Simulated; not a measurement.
# GeN (quartet): wave-function methods side by side at distance Ge1–N2 = 5.308 Å, cc-pVDZ

How much of the correlation energy of GeN (quartet) does each wave-function method recover here?

The runs use an electronic-structure code, Gaussian basis; cc-pVDZ, core rule «outside noble gas», up to 15 orbitals frozen.

To be run: UHF; CCSD(T) on ROHF; CCSD(T) on UHF; BCCD(T) on ROHF; CISD as a restricted active space (open shells left free, so some higher excitations enter); CCSDT(Q) on UHF; CISDTQ; CCSDTQ on UHF; CASSCF and MRCISD+Q, 5 electrons in 5 orbitals; CASSCF and NEVPT2, 5 electrons in 5 orbitals; CASSCF and MRCISD+Q, 9 electrons in 8 orbitals; CASSCF and NEVPT2, 9 electrons in 8 orbitals; Full CI; Full CI in the symmetry of the determinant.

2 further runs of the same task are left out: 1 for a known fault of the program, 1 that didn't finish. Runs told in other sessions of the task aren't counted.

### 1 What is computed

The geometry derives from a PBE0/def2-TZVP stationary point (not a proven minimum). One bond is set to the value named and the two fragments are kept rigid. No spin-orbit coupling is included. The filled d shell of Ge may be among the frozen orbitals whatever the setting's name suggests.

2 atoms, charge 0, spin multiplicity 4.

Atoms are counted from 1 here; the program's logs count them from 0.

No contacts short enough for the rule that draws bonds.

In the tables R marks a restricted open-shell determinant and U an unrestricted one; 'pair' is the active space of 5 electrons in 5 orbitals; 'valence' is the active space of 9 electrons in 8 orbitals; energies count from the table's Hartree-Fock row.

### 2 UHF

Input file in.yaml:

```yaml
crystal:
  periodic: [false, false, false]
  atoms:
    - {symbol: Ge, position_ang: [0.000000, 0.000000, 0.000000]}
    - {symbol: N, position_ang: [0.000000, 0.000000, 5.308000]}
basis:
  gaussian: {orbitals: cc-pVDZ}
magnetization: {spin_polarized: true, initial_magnetization: 3}
hamiltonian: {xc: hf}
output: {orbitals: {seedname: orbitals}}
```

Run with:

```bash
> dft run in.yaml --threads 1 --pin off --events-out ev --progress --plain --max-ram 2880MiB --backend cpu
```

Standard output:

```text
Functional definition: HF
  name "HF"
  cite "Fock, Z. Phys. 61, 126 (1930) doi:10.1007/BF01340294"
  parent pbe
  exchange = exact_x
  correlation = 0
465 factors; integrals over basis functions are off by at most 1.4e-4 eV
mean field evaluation 1: about -57942.1644 eV, gradient 1.6e1 eV
mean field evaluation 2: about -57942.1755 eV, gradient 1.6e1 eV
mean field evaluation 4: about -57942.8593 eV, gradient 1.3e1 eV
mean field evaluation 8: about -57948.2377 eV, gradient 1.8e1 eV
mean field evaluation 16: about -57951.2355 eV, gradient 1.7e-4 eV
mean field evaluation 32: about -57951.2355 eV, gradient 5.7e-4 eV
mean field evaluation 64: about -57951.2356 eV, gradient 2.1e-3 eV
mean field evaluation 96: about -57951.2348 eV, gradient 1.4e-1 eV
mean field evaluation 128: about -57951.2348 eV, gradient 1.2e-3 eV
mean field evaluation 160: about -57951.2348 eV, gradient 3.5e-3 eV
mean field evaluation 192: about -57949.5088 eV, gradient 6.2e0 eV
mean field evaluation 224: about -57949.9359 eV, gradient 1.7e-1 eV
mean field evaluation 256: about -57947.7783 eV, gradient 2.4e0 eV
mean field evaluation 288: about -57951.2358 eV, gradient 8.5e-7 eV
mean field -57951.23577110 eV, -2129.6686338296 hartree, gradient 8.5e-7 eV, S^2 4.777782; 6 other end points of the search recorded, 0 dependent functions left out
reference -57951.23577110 eV, -2129.6686338296 hartree; 21, 18 occupied and 20, 23 virtual orbitals, 465 factors
Total energy: -57951.23577110 eV, -2129.6686338296 hartree
```

Wall time 2.5 s (1 thread of AMD EPYC 7R13, shared host).

From the report: ⟨S²⟩ of the determinant 4.778 (pure quartet: 3.75). The determinant of HF (⟨S²⟩ 4.78) is far from a pure spin state, so its energy mixes those of several spin states; that is harmless only where they are near-degenerate.

### 3 CCSD(T) on ROHF

Input file in.yaml:

```yaml
crystal:
  periodic: [false, false, false]
  atoms:
    - {symbol: Ge, position_ang: [0.000000, 0.000000, 0.000000]}
    - {symbol: N, position_ang: [0.000000, 0.000000, 5.308000]}
basis:
  gaussian: {orbitals: cc-pVDZ}
magnetization: {spin_polarized: false, initial_magnetization: 3}
correlation: {method: ccsd_t, electrons: outside_noble_gas}
```

Launched as before.

Standard output (excerpt; [...] marks lines left out):

```text
Functional definition: HF
  name "HF"
  cite "Fock, Z. Phys. 61, 126 (1930) doi:10.1007/BF01340294"
  parent pbe
[...]
465 factors; integrals over basis functions are off by at most 1.4e-4 eV
[...]
mean field -57949.86328747 eV, -2129.6181959865 hartree, gradient 4.5e-7 eV, S^2 3.750000; 23 other end points of the search recorded, 0 dependent functions left out
[...]
determinant -57949.86328747 eV, -2129.6181959865 hartree, with singles and doubles -57954.39242395 eV, -2129.7846386822 hartree
determinant -57949.86314393 eV, -2129.6181907112 hartree, with singles and doubles -57954.38774182 eV, -2129.7844666169 hartree
determinant -57947.65107519 eV, -2129.5368986847 hartree, with singles and doubles -57952.40167877 eV, -2129.7114801460 hartree
determinant -57947.64565619 eV, -2129.5366995401 hartree, with singles and doubles -57952.38635818 eV, -2129.7109171246 hartree
[...]
determinant -57949.86314393 eV, -2129.6181907112 hartree, with singles and doubles -57954.40024576 eV, -2129.7849261283 hartree
determinant -57945.39944887 eV, -2129.4541529435 hartree, with singles and doubles -57955.21468900 eV, -2129.8148563654 hartree
unrestricted determinant -57951.23577110 eV, -2129.6686338296 hartree, S^2 4.7778
15 core orbitals not correlated: weight in the atoms' cores, before any rotation towards them, 1.000 or more for the frozen orbitals, at most 0.000 for the correlated occupied ones
reference -57945.39944887 eV, -2129.4541529435 hartree; 6, 3 occupied and 20, 23 virtual orbitals, 465 factors
second order -7.56783790 eV of doubles, -0.19745634 eV of singles
cycle   1  -9.81524042 eV  change   -2.9e-7 eV  update   2.0e-6
cycle   2  -9.81523710 eV  change    3.3e-6 eV  update   1.9e-6
perturbative correction -1.31080387 eV, -0.0481711537 hartree
WARN: the results are in doubt because among natural orbitals the method converges to other amplitudes
Total energy: -57956.52548983 eV, -2129.8630274075 hartree
In doubt: among natural orbitals the method converges to other amplitudes
```

Run time: 17 s. Hardware: 1 thread of AMD EPYC 7R13, shared host.

From the report: correlation -11.1260 eV; T1 0.359; largest double amplitude 0.95. The program marks this result as in doubt; its last lines say why.

### 4 CCSD(T) on UHF

in.yaml, as its differences from that of step 3:

```diff
@@ -7,3 +7,3 @@
   gaussian: {orbitals: cc-pVDZ}
-magnetization: {spin_polarized: false, initial_magnetization: 3}
+magnetization: {spin_polarized: true, initial_magnetization: 3}
 correlation: {method: ccsd_t, electrons: outside_noble_gas}
```

Launched as before.

Standard output (excerpt; [...] marks lines left out):

```text
Functional definition: HF
  name "HF"
  cite "Fock, Z. Phys. 61, 126 (1930) doi:10.1007/BF01340294"
  parent pbe
[...]
465 factors; integrals over basis functions are off by at most 1.4e-4 eV
[...]
mean field -57951.23577110 eV, -2129.6686338296 hartree, gradient 5.1e-10 eV, S^2 4.777782; 41 other end points of the search recorded, 0 dependent functions left out
determinant -57951.23577110 eV, -2129.6686338296 hartree, with singles and doubles -57955.16605684 eV, -2129.8130691663 hartree
determinant -57951.23552318 eV, -2129.6686247187 hartree, with singles and doubles -57955.16583253 eV, -2129.8130609231 hartree
determinant -57951.23482107 eV, -2129.6685989166 hartree, with singles and doubles -57955.16520273 eV, -2129.8130377785 hartree
determinant -57949.95804116 eV, -2129.6216781202 hartree, with singles and doubles -57954.52375109 eV, -2129.7894648653 hartree
[...]
determinant -57951.23577110 eV, -2129.6686338296 hartree, with singles and doubles -57955.17520326 eV, -2129.8134052910 hartree
determinant -57951.23552318 eV, -2129.6686247187 hartree, with singles and doubles -57955.17489264 eV, -2129.8133938760 hartree
determinant -57951.23482107 eV, -2129.6685989166 hartree, with singles and doubles -57955.17429550 eV, -2129.8133719316 hartree
15 core orbitals not correlated: weight in the atoms' cores, before any rotation towards them, 1.000 or more for the frozen orbitals, at most 0.000 for the correlated occupied ones
reference -57951.23577110 eV, -2129.6686338296 hartree; 6, 3 occupied and 20, 23 virtual orbitals, 465 factors
second order -2.90649967 eV of doubles, -0.00000000 eV of singles
cycle   1  -3.93943147 eV  change    6.8e-7 eV  update   4.1e-6
perturbative correction -0.12691754 eV, -0.0046641335 hartree
WARN: the results are in doubt because among natural orbitals full CI differs from the method by -0.199 eV
Total energy: -57955.30212011 eV, -2129.8180693994 hartree
In doubt: among natural orbitals full CI differs from the method by -0.199 eV
```

Run time: 21 s. Hardware: 1 thread of AMD EPYC 7R13, shared host.

From the report: ⟨S²⟩ of the determinant 4.778 (pure quartet: 3.75); correlation -4.0663 eV; T1 0.009; largest double amplitude 0.33. The determinant of CCSD(T) (⟨S²⟩ 4.78) is far from a pure spin state, so its energy mixes those of several spin states; high orders of coupled cluster remove much of that, low ones don't. Mind the lines of doubt at the end of the log.

### 5 BCCD(T) on ROHF

Input file in.yaml:

```yaml
crystal:
  periodic: [false, false, false]
  atoms:
    - {symbol: Ge, position_ang: [0.000000, 0.000000, 0.000000]}
    - {symbol: N, position_ang: [0.000000, 0.000000, 5.308000]}
basis:
  gaussian: {orbitals: cc-pVDZ}
magnetization: {spin_polarized: false, initial_magnetization: 3}
correlation: {method: bccd_t, electrons: outside_noble_gas}
```

Launched as before.

Standard output (excerpt; [...] marks lines left out):

```text
Functional definition: HF
  name "HF"
  cite "Fock, Z. Phys. 61, 126 (1930) doi:10.1007/BF01340294"
  parent pbe
[...]
465 factors; integrals over basis functions are off by at most 1.4e-4 eV
[...]
mean field -57949.86328747 eV, -2129.6181959865 hartree, gradient 4.5e-7 eV, S^2 3.750000; 23 other end points of the search recorded, 0 dependent functions left out
[...]
determinant -57949.86328747 eV, -2129.6181959865 hartree, with singles and doubles -57954.39242395 eV, -2129.7846386822 hartree
determinant -57949.86314393 eV, -2129.6181907112 hartree, with singles and doubles -57954.38774182 eV, -2129.7844666169 hartree
determinant -57947.65107519 eV, -2129.5368986847 hartree, with singles and doubles -57952.40167877 eV, -2129.7114801460 hartree
determinant -57947.64565619 eV, -2129.5366995401 hartree, with singles and doubles -57952.38635818 eV, -2129.7109171246 hartree
[...]
determinant -57949.86314393 eV, -2129.6181907112 hartree, with singles and doubles -57954.40024576 eV, -2129.7849261283 hartree
determinant -57945.39944887 eV, -2129.4541529435 hartree, with singles and doubles -57955.21468900 eV, -2129.8148563654 hartree
unrestricted determinant -57951.23577110 eV, -2129.6686338296 hartree, S^2 4.7778
15 core orbitals not correlated: weight in the atoms' cores, before any rotation towards them, 1.000 or more for the frozen orbitals, at most 0.000 for the correlated occupied ones
reference -57945.39944887 eV, -2129.4541529435 hartree; 6, 3 occupied and 20, 23 virtual orbitals, 465 factors
second order -7.56783790 eV of doubles, -0.19745634 eV of singles
cycle   1  -11.27764009 eV  change    -1.5e0 eV  update   1.6e-1
[...]
cycle  24  -9.78022705 eV  change    5.8e-6 eV  update   1.1e-6
perturbative correction -0.13519868 eV, -0.0049684599 hartree
WARN: these amplitudes may be one of several solutions (largest doubles amplitude 0.36, level shift 10.82 eV)
Total energy: -57955.31487460 eV, -2129.8185381183 hartree
```

Run time: 17 s. Hardware: 1 thread of AMD EPYC 7R13, shared host.

From the report: correlation -9.9154 eV; largest double amplitude 0.36. The report flags that the cluster equations may have other roots.

### 6 CISD as a restricted active space (open shells left free, so some higher excitations enter)

in.yaml, as its differences from that of step 5:

```diff
@@ -8,2 +8,2 @@
 magnetization: {spin_polarized: false, initial_magnetization: 3}
-correlation: {method: bccd_t, electrons: outside_noble_gas}
+correlation: {active_space: {ras: {orbitals: [3, 3, 20], electrons: 9, max_holes: 2, max_particles: 2}, fixed_orbitals: true}}
```

Same command.

Standard output (excerpt; [...] marks lines left out):

```text
Functional definition: HF
  name "HF"
  cite "Fock, Z. Phys. 61, 126 (1930) doi:10.1007/BF01340294"
  parent pbe
[...]
465 factors; integrals over basis functions are off by at most 1.4e-4 eV
[...]
mean field -57949.86328747 eV, -2129.6181959865 hartree, gradient 4.5e-7 eV, S^2 3.750000; 11 other end points of the search recorded, 0 dependent functions left out
reference -57949.86328747 eV, -2129.6181959865 hartree; 21, 18 occupied and 20, 23 virtual orbitals, 465 factors
state -57953.96176554 eV, -2129.7688122773 hartree
Total energy: -57953.96176554 eV, -2129.7688122773 hartree
```

Wall time 5.5 s (1 thread of AMD EPYC 7R13, shared host).

From the report: 12,619 determinants.

### 7 CCSDT(Q) on UHF

Input file in.yaml:

```yaml
crystal:
  periodic: [false, false, false]
  atoms:
    - {symbol: Ge, position_ang: [0.000000, 0.000000, 0.000000]}
    - {symbol: N, position_ang: [0.000000, 0.000000, 5.308000]}
basis:
  gaussian: {orbitals: cc-pVDZ}
magnetization: {spin_polarized: true, initial_magnetization: 3}
correlation: {method: ccsdt_q, electrons: outside_noble_gas}
```

The command is unchanged.

Standard output (excerpt; [...] marks lines left out):

```text
Functional definition: HF
  name "HF"
  cite "Fock, Z. Phys. 61, 126 (1930) doi:10.1007/BF01340294"
  parent pbe
[...]
706 factors; integrals over basis functions are off by at most 1.4e-7 eV
[...]
mean field -57951.23577498 eV, -2129.6686339721 hartree, gradient 4.0e-10 eV, S^2 4.777782; 43 other end points of the search recorded, 0 dependent functions left out
determinant -57951.23577498 eV, -2129.6686339721 hartree, with singles and doubles -57955.16605864 eV, -2129.8130692326 hartree
determinant -57951.23552596 eV, -2129.6686248209 hartree, with singles and doubles -57955.16583088 eV, -2129.8130608627 hartree
determinant -57951.23483828 eV, -2129.6685995491 hartree, with singles and doubles -57955.16521812 eV, -2129.8130383439 hartree
determinant -57949.95804748 eV, -2129.6216783527 hartree, with singles and doubles -57954.52375544 eV, -2129.7894650252 hartree
[...]
determinant -57951.23577498 eV, -2129.6686339721 hartree, with singles and doubles -57955.17520487 eV, -2129.8134053503 hartree
determinant -57951.23552596 eV, -2129.6686248209 hartree, with singles and doubles -57955.17489181 eV, -2129.8133938457 hartree
determinant -57951.23483828 eV, -2129.6685995491 hartree, with singles and doubles -57955.17430851 eV, -2129.8133724098 hartree
15 core orbitals not correlated: weight in the atoms' cores, before any rotation towards them, 1.000 or more for the frozen orbitals, at most 0.000 for the correlated occupied ones
reference -57951.23577498 eV, -2129.6686339721 hartree; 6, 3 occupied and 20, 23 virtual orbitals, 706 factors
second order -2.90649852 eV of doubles, -0.00000000 eV of singles
cycle   1  -3.55146027 eV  change   -6.4e-1 eV  update   6.5e-2
[...]
cycle  10  -4.29505392 eV  change   -6.0e-8 eV  update   1.7e-7
perturbative correction -0.02400910 eV, -0.0008823182 hartree
WARN: these amplitudes may be one of several solutions (largest doubles amplitude 0.90, level shift 0.00 eV)
Total energy: -57955.55483800 eV, -2129.8273566106 hartree
```

It took 39 s on 1 thread of AMD EPYC 7R13, shared host; peak memory 0.29 GiB.

From the report: ⟨S²⟩ of the determinant 4.778 (pure quartet: 3.75); correlation -4.3191 eV; T1 0.009; largest double amplitude 0.90. The determinant of CCSDT(Q) (⟨S²⟩ 4.78) is far from a pure spin state, so its energy mixes those of several spin states; high orders of coupled cluster remove much of that, low ones don't. The report flags that the cluster equations may have other roots.

### 8 CISDTQ

Input file in.yaml:

```yaml
crystal:
  periodic: [false, false, false]
  atoms:
    - {symbol: Ge, position_ang: [0.000000, 0.000000, 0.000000]}
    - {symbol: N, position_ang: [0.000000, 0.000000, 5.308000]}
basis:
  gaussian: {orbitals: cc-pVDZ}
magnetization: {spin_polarized: false, initial_magnetization: 3}
correlation: {active_space: {ras: {orbitals: [3, 3, 20], electrons: 9, max_holes: 4, max_particles: 4}, fixed_orbitals: true}}
```

Run with:

```bash
> dft run in.yaml --threads 2 --pin off --events-out ev --progress --plain --max-ram 34560MiB --backend cuda --devices 0, --max-vram 37GiB
```

Standard output (excerpt; [...] marks lines left out):

```text
Functional definition: HF
  name "HF"
  cite "Fock, Z. Phys. 61, 126 (1930) doi:10.1007/BF01340294"
  parent pbe
[...]
465 factors; integrals over basis functions are off by at most 1.4e-4 eV
[...]
mean field -57949.86328747 eV, -2129.6181959865 hartree, gradient 4.5e-7 eV, S^2 3.750000; 11 other end points of the search recorded, 0 dependent functions left out
reference -57949.86328747 eV, -2129.6181959865 hartree; 21, 18 occupied and 20, 23 virtual orbitals, 465 factors
state -57955.49015517 eV, -2129.8249795605 hartree
Total energy: -57955.49015517 eV, -2129.8249795605 hartree
```

Wall time 32 s (1 × H100 (card shared with other runs) with 2 threads of AMD EPYC 7R13, shared host); peak host memory 1.1 GiB.

From the report: 2,941,331 determinants.

### 9 CCSDTQ on UHF

Input file in.yaml:

```yaml
crystal:
  periodic: [false, false, false]
  atoms:
    - {symbol: Ge, position_ang: [0.000000, 0.000000, 0.000000]}
    - {symbol: N, position_ang: [0.000000, 0.000000, 5.308000]}
basis:
  gaussian: {orbitals: cc-pVDZ}
magnetization: {spin_polarized: true, initial_magnetization: 3}
correlation: {method: ccsdtq, electrons: outside_noble_gas}
```

Same command.

Standard output (excerpt; [...] marks lines left out):

```text
Functional definition: HF
  name "HF"
  cite "Fock, Z. Phys. 61, 126 (1930) doi:10.1007/BF01340294"
  parent pbe
[...]
706 factors; integrals over basis functions are off by at most 1.4e-7 eV
[...]
mean field -57951.23577498 eV, -2129.6686339721 hartree, gradient 4.0e-10 eV, S^2 4.777782; 44 other end points of the search recorded, 0 dependent functions left out
determinant -57951.23577498 eV, -2129.6686339721 hartree, with singles and doubles -57955.16605959 eV, -2129.8130692675 hartree
determinant -57951.23552596 eV, -2129.6686248209 hartree, with singles and doubles -57955.16583054 eV, -2129.8130608499 hartree
determinant -57951.23483828 eV, -2129.6685995491 hartree, with singles and doubles -57955.16521524 eV, -2129.8130382381 hartree
determinant -57949.95804748 eV, -2129.6216783527 hartree, with singles and doubles -57954.52374473 eV, -2129.7894646317 hartree
[...]
determinant -57951.23577498 eV, -2129.6686339721 hartree, with singles and doubles -57955.17520378 eV, -2129.8134053102 hartree
determinant -57951.23552596 eV, -2129.6686248209 hartree, with singles and doubles -57955.17489103 eV, -2129.8133938170 hartree
determinant -57951.23483828 eV, -2129.6685995491 hartree, with singles and doubles -57955.17430683 eV, -2129.8133723479 hartree
15 core orbitals not correlated: weight in the atoms' cores, before any rotation towards them, 1.000 or more for the frozen orbitals, at most 0.000 for the correlated occupied ones
reference -57951.23577498 eV, -2129.6686339721 hartree; 6, 3 occupied and 20, 23 virtual orbitals, 706 factors
second order -2.90649852 eV of doubles, -0.00000000 eV of singles
cycle   1  -3.55146078 eV  change   -6.4e-1 eV  update   6.5e-2
[...]
cycle 227  -4.31468393 eV  change  -4.3e-11 eV  update   3.3e-7
WARN: these amplitudes may be one of several solutions (largest doubles amplitude 0.94, level shift 0.00 eV)
Total energy: -57955.55045891 eV, -2129.8271956819 hartree
```

Wall time 3.1 min (1 × H100 (card shared with other runs) with 2 threads of AMD EPYC 7R13, shared host); peak host memory 0.92 GiB.

From the report: ⟨S²⟩ of the determinant 4.778 (pure quartet: 3.75); correlation -4.3147 eV; T1 0.009; largest double amplitude 0.94. The determinant of CCSDTQ (⟨S²⟩ 4.78) is far from a pure spin state, so its energy mixes those of several spin states; high orders of coupled cluster remove much of that, low ones don't. The report flags that the cluster equations may have other roots.

[end of part 1 of 2]
